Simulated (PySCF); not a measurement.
# CAM-B3LYP/def2-SVPD run of C2H2BrN (bromoacetonitrile)

What is the energy change on altering one bond length of C2H2BrN (bromoacetonitrile) at CAM-B3LYP/def2-SVPD? Input form: a Python script.

The results are computed with PySCF 2.14.0.

### 1 The system as given

The species is C2H2BrN (6 atoms), typed as a singlet with charge 0. SMILES: `N#CCBr`. The coordinates come from a PBE0-D4/def2-TZVP relaxation.

Bond lengths: N1–C2 1.149 Å, C2–C3 1.444 Å, C3–Br4 1.940 Å, C3–H5 1.088 Å, C3–H6 1.088 Å. Angles: N1–C2–C3 179.0°, C2–C3–Br4 111.4°, C2–C3–H5 110.5°, C2–C3–H6 110.5°, Br4–C3–H5 107.2°, Br4–C3–H6 107.2°, H5–C3–H6 109.9°.

### 2 A single-point energy at CAM-B3LYP/def2-SVPD

File mol.xyz:

```xyz
6
C2H2BrN
N      0.466200    -1.957100     0.836200
C      0.272900    -0.905000     0.416300
C      0.051500     0.425400    -0.099600
Br    -1.556700     0.505200    -1.181800
H      0.881600     0.732400    -0.733000
H     -0.073400     1.135200     0.715800
```

File job.py:

```python
from pyscf import gto, dft

mol = gto.M(
    atom='mol.xyz',
    max_memory=1860,
    verbose=4,
    basis='def2-svpd',
    charge=0,
)

ks = dft.RKS(mol, xc='cam-b3lyp')
ks.conv_tol = 1e-10
ks.grids.level = 5
ks.kernel()
if not ks.converged:
    ks = ks.newton().run(ks.mo_coeff, ks.mo_occ)

e_final = ks.e_tot
print('E(%s) = %.9f' % ('CAM-B3LYP', e_final))
```

Started as:

```sh
$ OMP_NUM_THREADS=1 python job.py
```

What it wrote:

```text
PySCF version 2.14.0

[INPUT] num. atoms = 6
[INPUT] num. electrons = 56
[INPUT] charge = 0
[INPUT] spin (= nelec alpha-beta = 2S) = 0
[INPUT] symmetry False subgroup None
[INPUT] Mole.unit = angstrom
[INPUT] Symbol           X                Y                Z      unit          X                Y                Z       unit  Magmom
[INPUT]  1 N      0.466200000000  -1.957100000000   0.836200000000 AA    0.880990319272  -3.698382998386   1.580188985361 Bohr   0.0
[INPUT]  2 C      0.272900000000  -0.905000000000   0.416300000000 AA    0.515706259394  -1.710202142731   0.786692985656 Bohr   0.0
[INPUT]  3 C      0.051500000000   0.425400000000  -0.099600000000 AA    0.097320895415   0.803889493390  -0.188216722007 Bohr   0.0
[INPUT]  4 Br    -1.556700000000   0.505200000000  -1.181800000000 AA   -2.941736658110   0.954689638130  -2.233278334011 Bohr   0.0
[INPUT]  5 H      0.881600000000   0.732400000000  -0.733000000000 AA    1.665982551417   1.384035413631  -1.385169249306 Bohr   0.0
[INPUT]  6 H     -0.073400000000   1.135200000000   0.715800000000 AA   -0.138705897543   2.145217096606   1.352665959964 Bohr   0.0

nuclear repulsion = 198.724885424306
number of shells = 47
number of NR pGTOs = 193
number of NR cGTOs = 117
basis = def2-svpd
ecp = {}

******** <class 'pyscf.dft.rks.RKS'> ********
method = RKS
initial guess = minao
damping factor = 0
level_shift factor = 0
DIIS = <class 'pyscf.scf.diis.CDIIS'>
diis_start_cycle = 1
diis_space = 8
diis_damp = 0
SCF conv_tol = 1e-10
SCF conv_tol_grad = None
SCF max_cycles = 50
direct_scf = True
direct_scf_tol = 1e-13
XC library pyscf.dft.libxc version 7.0.0
    S. Lehtola, C. Steigemann, M. J.T. Oliveira, and M. A.L. Marques.,  SoftwareX 7, 1–5 (2018)
XC functionals = cam-b3lyp
    T. Yanai, D. P. Tew, and N. C. Handy.,  Chem. Phys. Lett. 393, 51 (2004)
radial grids:
    Treutler-Ahlrichs [JCP 102, 346 (1995); DOI:10.1063/1.469408] (M4) radial grids

becke partition: Becke, JCP 88, 2547 (1988); DOI:10.1063/1.454033
pruning grids: <function nwchem_prune>
grids dens level: 5
symmetrized grids: False
atomic radii adjust function: <function treutler_atomic_radii_adjust>
small_rho_cutoff = 0
Set gradient conv threshold to 1e-05
Initial guess from minao.
tot grids = 219888
init E= -2705.27879611664
  HOMO = -0.340047244417954  LUMO = -0.0713360450065665  gap/eV = 7.31200
cycle= 1 E= -2705.87479184391  delta_E= -0.596  |g|= 0.529  |ddm|= 3.23
  HOMO = -0.347226059119072  LUMO = -0.0559353738894393  gap/eV = 7.92642
cycle= 2 E= -2705.73494872411  delta_E= 0.14  |g|= 0.981  |ddm|= 1.62
  HOMO = -0.3706956831309  LUMO = -0.0243537014216204  gap/eV = 9.42445
cycle= 3 E= -2705.9492409998  delta_E= -0.214  |g|= 0.058  |ddm|= 0.988
  HOMO = -0.373184933080092  LUMO = -0.0186448019292822  gap/eV = 9.64753
cycle= 4 E= -2705.94978589756  delta_E= -0.000545  |g|= 0.0347  |ddm|= 0.121
  HOMO = -0.372500437367428  LUMO = -0.0195704093949356  gap/eV = 9.60372
cycle= 5 E= -2705.95006019951  delta_E= -0.000274  |g|= 0.00761  |ddm|= 0.0541
  HOMO = -0.372564914414994  LUMO = -0.0190116631944544  gap/eV = 9.62067
cycle= 6 E= -2705.95007103064  delta_E= -1.08e-05  |g|= 0.00149  |ddm|= 0.0129
  HOMO = -0.372376483876878  LUMO = -0.0189579593963995  gap/eV = 9.61701
cycle= 7 E= -2705.95007159182  delta_E= -5.61e-07  |g|= 0.000412  |ddm|= 0.00406
  HOMO = -0.372485024824745  LUMO = -0.0190111678238716  gap/eV = 9.61851
cycle= 8 E= -2705.95007163868  delta_E= -4.69e-08  |g|= 8.14e-05  |ddm|= 0.000976
  HOMO = -0.372471109514047  LUMO = -0.0190034320351273  gap/eV = 9.61835
cycle= 9 E= -2705.95007164132  delta_E= -2.64e-09  |g|= 1.48e-05  |ddm|= 0.000235
  HOMO = -0.372471915906472  LUMO = -0.019002394088933  gap/eV = 9.61840
cycle= 10 E= -2705.95007164145  delta_E= -1.32e-10  |g|= 4.67e-06  |ddm|= 4.16e-05
  HOMO = -0.372472648169931  LUMO = -0.0190030908679741  gap/eV = 9.61840
cycle= 11 E= -2705.95007164146  delta_E= -9.09e-12  |g|= 1.31e-06  |ddm|= 1.2e-05
  HOMO = -0.3724725323673  LUMO = -0.0190028957372008  gap/eV = 9.61840
Extra cycle  E= -2705.95007164146  delta_E= -1.82e-12  |g|= 1.55e-06  |ddm|= 4.43e-06
converged SCF energy = -2705.95007164146
E(CAM-B3LYP) = -2705.950071641
```

Wall time 33 s (1 thread of Intel Xeon Platinum 8488C (Sapphire Rapids), shared host); peak memory 0.65 GiB.

### 3 The distorted shape at the same level

File input.py:

```python
from pyscf import gto, dft

mol = gto.M(
    atom='''
N    0.576900  -2.622301   1.094150
C    0.383600  -1.570201   0.674250
C    0.051500   0.425400  -0.099600
Br  -1.556700   0.505200  -1.181800
H    0.881600   0.732400  -0.733000
H   -0.073400   1.135200   0.715800
''',
    charge=0,
    max_memory=1860,
    basis='def2-svpd',
    verbose=3,
)

mf = dft.RKS(mol, xc='cam-b3lyp')
mf.conv_tol = 1e-10
mf.grids.level = 5
mf.kernel()
if not mf.converged:
    mf = mf.newton().run(mf.mo_coeff, mf.mo_occ)

e_tot = mf.e_tot
print('Final energy', e_tot)
```

Started as:

```sh
$ OMP_NUM_THREADS=1 python input.py
```

What it wrote:

```text
converged SCF energy = -2705.8407501007
Final energy -2705.8407501007014
```

It took 37 s on 1 thread of Intel Xeon Platinum 8488C (Sapphire Rapids), shared host; peak memory 0.65 GiB.

### 4 Results

At CAM-B3LYP/def2-SVPD:

| quantity | value |
| --- | --- |
| first shape: total energy | -2705.95007 Eh |
| first shape: dipole moment | 3.34 D |
| first shape: HOMO energy | -10.14 eV |
| first shape: LUMO energy | -0.52 eV |
| first shape: HOMO–LUMO gap | 9.62 eV |
| distorted shape: total energy | -2705.84075 Eh |
| distorted shape: dipole moment | 4.99 D |
| distorted shape: HOMO energy | -10.44 eV |
| distorted shape: LUMO energy | -2.21 eV |
| distorted shape: HOMO–LUMO gap | 8.23 eV |
| energy change with the C2–C3 bond stretched from 1.444 to 2.166 Å | 2.975 eV |

What this shows: One bond (distorted shape) is far stretched, which a spin-restricted single reference describes badly; a broken-symmetry solution may lie lower. With the C2–C3 bond stretched from 1.444 to 2.166 Å the energy rises by 2.97 eV (69 kcal/mol). The first shape isn't relaxed at this level, so the change isn't measured from a minimum. A restricted reference can't describe the breaking bond well at this length. Mulliken charges (first shape) run from -0.08 on C3 to +0.03 on C2; in a basis this large or diffuse they mean little. Mulliken charges (distorted shape) run from -0.21 on C2 to +0.17 on C3; in a basis this large or diffuse they mean little.
